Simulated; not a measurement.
# CHGeSi+ (quintet): one geometry, many settings

Aim: run CHGeSi+ (quintet) at one geometry under a spread of methods and options, and see what each costs and gives.

The runs use an electronic-structure code, Gaussian basis; the settings change from run to run.

22 further runs of the same task are left out: 10 that didn't finish, 12 set aside as unsound or not needed.

### 1 The system

The geometry is a PBE0/def2-TZVP stationary point (not a proven minimum) of the parent state, kept for this charge and spin. No spin-orbit coupling is included. The filled d shell of Ge may be among the frozen orbitals whatever the setting's name suggests; the logs give the count.

4 atoms, charge 1, spin multiplicity 5.

Atoms are counted from 1 here; the program's logs count them from 0.

Bond lengths: C1–Si2 1.776 Å, C1–Ge3 2.080 Å, Si2–Ge3 2.328 Å, Si2–H4 1.496 Å. Angles: Si2–C1–Ge3 73.8°, C1–Si2–Ge3 59.1°, C1–Si2–H4 123.7°, Ge3–Si2–H4 177.2°, C1–Ge3–Si2 47.1°.

### 2 MP2 on UHF/6-31G

in.yaml

```yaml
crystal:
  periodic: [false, false, false]
  atoms:
    - {symbol: C, position_ang: [0.000000, -1.295042, 0.783371]}
    - {symbol: Si, position_ang: [0.000000, 0.307666, 1.547779]}
    - {symbol: Ge, position_ang: [0.000000, 0.087954, -0.769988]}
    - {symbol: H, position_ang: [0.000000, 0.520279, 3.028890]}
basis:
  gaussian: {orbitals: 6-31G}
total_charge: 1
magnetization: {spin_polarized: true, initial_magnetization: 4}
correlation: {method: mp2, electrons: all}
```

Launch:

```
$ dft run in.yaml --threads 1 --pin off --events-out ev --progress --plain --max-ram 2393MiB
```

What it wrote:

```text
Functional definition: HF
  name "HF"
  cite "Fock, Z. Phys. 61, 126 (1930) doi:10.1007/BF01340294"
  parent pbe
  exchange = exact_x
  correlation = 0
549 factors; integrals over basis functions are off by at most 2.3e-4 eV
mean field evaluation 1: about -65353.1650 eV, gradient 2.0e1 eV
mean field evaluation 2: about -65353.2971 eV, gradient 2.0e1 eV
mean field evaluation 4: about -65356.9437 eV, gradient 3.2e0 eV
mean field evaluation 8: about -65357.4272 eV, gradient 6.0e-1 eV
mean field evaluation 16: about -65357.5037 eV, gradient 6.3e-3 eV
mean field evaluation 32: about -65357.4557 eV, gradient 6.1e-1 eV
mean field evaluation 64: about -65357.4042 eV, gradient 6.6e-1 eV
mean field evaluation 96: about -65354.1600 eV, gradient 3.0e0 eV
mean field evaluation 128: about -65357.2478 eV, gradient 1.9e0 eV
mean field -65357.50373329 eV, -2401.8439612913 hartree, gradient 3.1e-6 eV, S^2 6.054383; 10 other end points of the search recorded, 0 dependent functions left out
reference -65357.50373329 eV, -2401.8439612913 hartree; 28, 24 occupied and 25, 29 virtual orbitals, 549 factors
second order -8.89068319 eV of doubles, -0.00000000 eV of singles
Total energy: -65366.39441649 eV, -2402.1706878724 hartree
```

It took 4.2 s on 1 thread of Arm Neoverse V1, shared host.

From the report: ⟨S²⟩ of the determinant 6.054 (pure quintet: 6.00).

### 3 CCSDT on ROHF/STO-3G

Edit in.yaml of step 2 so:

```diff
@@ -8,5 +8,7 @@
 basis:
-  gaussian: {orbitals: 6-31G}
+  gaussian: {orbitals: STO-3G}
 total_charge: 1
-magnetization: {spin_polarized: true, initial_magnetization: 4}
-correlation: {method: mp2, electrons: all}
+magnetization: {spin_polarized: false, initial_magnetization: 4}
+hamiltonian: {pseudopotentials: {relativity: scalar}}
+correlation: {method: ccsdt, electrons: all}
+scf: {lower_state_search: full}
```

The command is unchanged.

What it wrote, shortened:

```text
Functional definition: HF
  name "HF"
  cite "Fock, Z. Phys. 61, 126 (1930) doi:10.1007/BF01340294"
  parent pbe
[...]
507 factors; integrals over basis functions are off by at most 5.9e-8 eV
[...]
mean field -65094.48864877 eV, -2392.1783352133 hartree, gradient 2.6e-6 eV, S^2 6.000000; 15 other end points of the search recorded, 0 dependent functions left out
[...]
determinant -65094.48864877 eV, -2392.1783352133 hartree, with singles and doubles -65097.94279542 eV, -2392.3052727611 hartree
determinant -65092.27489217 eV, -2392.0969811588 hartree, with singles and doubles -65096.02136795 eV, -2392.2346616043 hartree
determinant -65091.75350629 eV, -2392.0778205811 hartree, with singles and doubles -65096.50876961 eV, -2392.2525732846 hartree
determinant -65091.56746098 eV, -2392.0709835418 hartree, with singles and doubles -65095.28656202 eV, -2392.2076579844 hartree
determinant -65090.99142292 eV, -2392.0498145335 hartree, with singles and doubles -65094.80617596 eV, -2392.1900041220 hartree
reference -65094.48864877 eV, -2392.1783352133 hartree; 28, 24 occupied and 5, 9 virtual orbitals, 507 factors
second order -2.30809197 eV of doubles, -0.13509474 eV of singles
cycle   1  -2.94776068 eV  change   -5.0e-1 eV  update   9.9e-2
[...]
cycle  33  -3.64016770 eV  change   -7.3e-7 eV  update   5.9e-6
Total energy: -65098.12881647 eV, -2392.3121089088 hartree
Relativity: scalar
```

Wall time 44 s (1 thread of Arm Neoverse V1, shared host); peak memory 0.39 GiB.

From the report: correlation -3.6402 eV; T1 0.026; largest double amplitude 0.09.

### 4 CCSD/6-31G

Edit in.yaml of step 3 so:

```diff
@@ -8,7 +8,7 @@
 basis:
-  gaussian: {orbitals: STO-3G}
+  gaussian: {orbitals: 6-31G, point_charges: [{charge: 1.00, position_ang: [2.551, -0.469, -0.679]}]}
 total_charge: 1
 magnetization: {spin_polarized: false, initial_magnetization: 4}
-hamiltonian: {pseudopotentials: {relativity: scalar}}
-correlation: {method: ccsdt, electrons: all}
-scf: {lower_state_search: full}
+hamiltonian: {xc: {name: B3LYP}}
+correlation: {method: ccsd, electrons: outside_noble_gas}
+accuracy: high
```

Launched as before.

What it wrote, shortened:

```text
Functional definition: B3LYP
  name "B3LYP"
  cite "Stephens, Devlin, Chabalowski & Frisch, J. Phys. Chem. 98, 11623 (1994) doi:10.1021/j100096a001"
  cite "Becke, Phys. Rev. A 38, 3098 (1988) doi:10.1103/PhysRevA.38.3098"
  cite "Lee, Yang & Parr, Phys. Rev. B 37, 785 (1988) doi:10.1103/PhysRevB.37.785"
  cite "Vosko, Wilk & Nusair, Can. J. Phys. 58, 1200 (1980) doi:10.1139/p80-159"
[...]
1033 factors; integrals over basis functions are off by at most 4.3e-9 eV
[...]
mean field -65420.02851680 eV, -2404.1417047046 hartree, gradient 2.7e-8 eV, S^2 6.000000; 6 other end points of the search recorded, 0 dependent functions left out
[...]
20 core orbitals not correlated: weight in the atoms' cores, before any rotation towards them, 0.997 or more for the frozen orbitals, at most 0.002 for the correlated occupied ones
reference -65353.05495261 eV, -2401.6804716169 hartree; 8, 4 occupied and 25, 29 virtual orbitals, 1033 factors
second order -3.76827879 eV of doubles, -0.45572334 eV of singles
cycle   1  -4.43123473 eV  change   -2.0e-1 eV  update   8.1e-2
[...]
cycle  35  -4.74343960 eV  change  -9.4e-10 eV  update   1.4e-9
Total energy: -65357.79839221 eV, -2401.8547898070 hartree
```

It took 18 s on 1 thread of Arm Neoverse V1, shared host.

From the report: correlation -4.7434 eV; T1 0.032; largest double amplitude 0.06. The orbitals are Kohn-Sham ones, so correlation energy and T1 don't compare with those on Hartree-Fock orbitals.

### 5 CCSDT(Q)/STO-3G

in.yaml

```yaml
crystal:
  periodic: [false, false, false]
  atoms:
    - {symbol: C, position_ang: [0.000000, -1.295042, 0.783371]}
    - {symbol: Si, position_ang: [0.000000, 0.307666, 1.547779]}
    - {symbol: Ge, position_ang: [0.000000, 0.087954, -0.769988]}
    - {symbol: H, position_ang: [0.000000, 0.520279, 3.028890]}
basis:
  gaussian: {orbitals: STO-3G}
total_charge: 1
magnetization: {spin_polarized: false, initial_magnetization: 4}
hamiltonian: {xc: {name: r2SCAN}}
correlation: {method: ccsdt_q, electrons: valence}
```

Same command.

What it wrote, shortened:

```text
Functional definition: r2SCAN
  name "r2SCAN"
  cite "Furness, Kaplan, Ning, Perdew & Sun, J. Phys. Chem. Lett. 11, 8208 (2020) doi:10.1021/acs.jpclett.0c02405"
  cite "Furness, Kaplan, Ning, Perdew & Sun, J. Phys. Chem. Lett. 11, 9248 (2020) doi:10.1021/acs.jpclett.0c03077"
  parent r2scan
[...]
507 factors; integrals over basis functions are off by at most 3.5e-8 eV
[...]
mean field -64679.04174951 eV, -2376.9109432653 hartree, gradient 2.4e-6 eV, S^2 6.000000; 8 other end points of the search recorded, 0 dependent functions left out
[...]
15 core orbitals not correlated: weight in the atoms' cores, before any rotation towards them, 0.999 or more for the frozen orbitals, at most 0.000 for the correlated occupied ones
reference -64621.80127441 eV, -2374.8073946045 hartree; 13, 9 occupied and 5, 9 virtual orbitals, 507 factors
second order -3.56286328 eV of doubles, -1.70203322 eV of singles
cycle   1  -4.68706994 eV  change    4.8e-1 eV  update   1.7e-1
[...]
cycle  30  -5.90222235 eV  change    3.8e-7 eV  update   2.2e-6
perturbative correction -0.02193122 eV, -0.0008059576 hartree
Total energy: -64627.72542798 eV, -2375.0251032328 hartree
```

Run time: 36 s. Hardware: 1 thread of Arm Neoverse V1, shared host; peak memory 0.37 GiB.

From the report: correlation -5.9242 eV; T1 0.061; largest double amplitude 0.09. The orbitals are Kohn-Sham ones, so correlation energy and T1 don't compare with those on Hartree-Fock orbitals.

### 6 All runs side by side

```csv
level,correlated,functions,energy (eV),time
MP2 on UHF/6-31G,all,53,-65366.3944,4.2 s
CCSDT on ROHF/STO-3G (relativity set),all,33,-65098.1288,44 s
"CCSD/6-31G (beside a point charge, on B3LYP orbitals)",outside noble gas,53,-65357.7984,18 s
CCSDT(Q)/STO-3G (on r2SCAN orbitals),valence,33,-64627.7254,36 s
```

### 7 Outcome

| quantity | value |
| --- | --- |
| runs | 4 |
| quickest | MP2 on UHF/6-31G, 4.2 s |
| slowest | CCSDT on ROHF/STO-3G (relativity set), 44 s |

Total energies in different bases, with other cores or another treatment of relativity can't be set against each other. CCSDT on ROHF/STO-3G (relativity set) took 10 times as long as MP2 on UHF/6-31G; the jobs differ in more than the method.
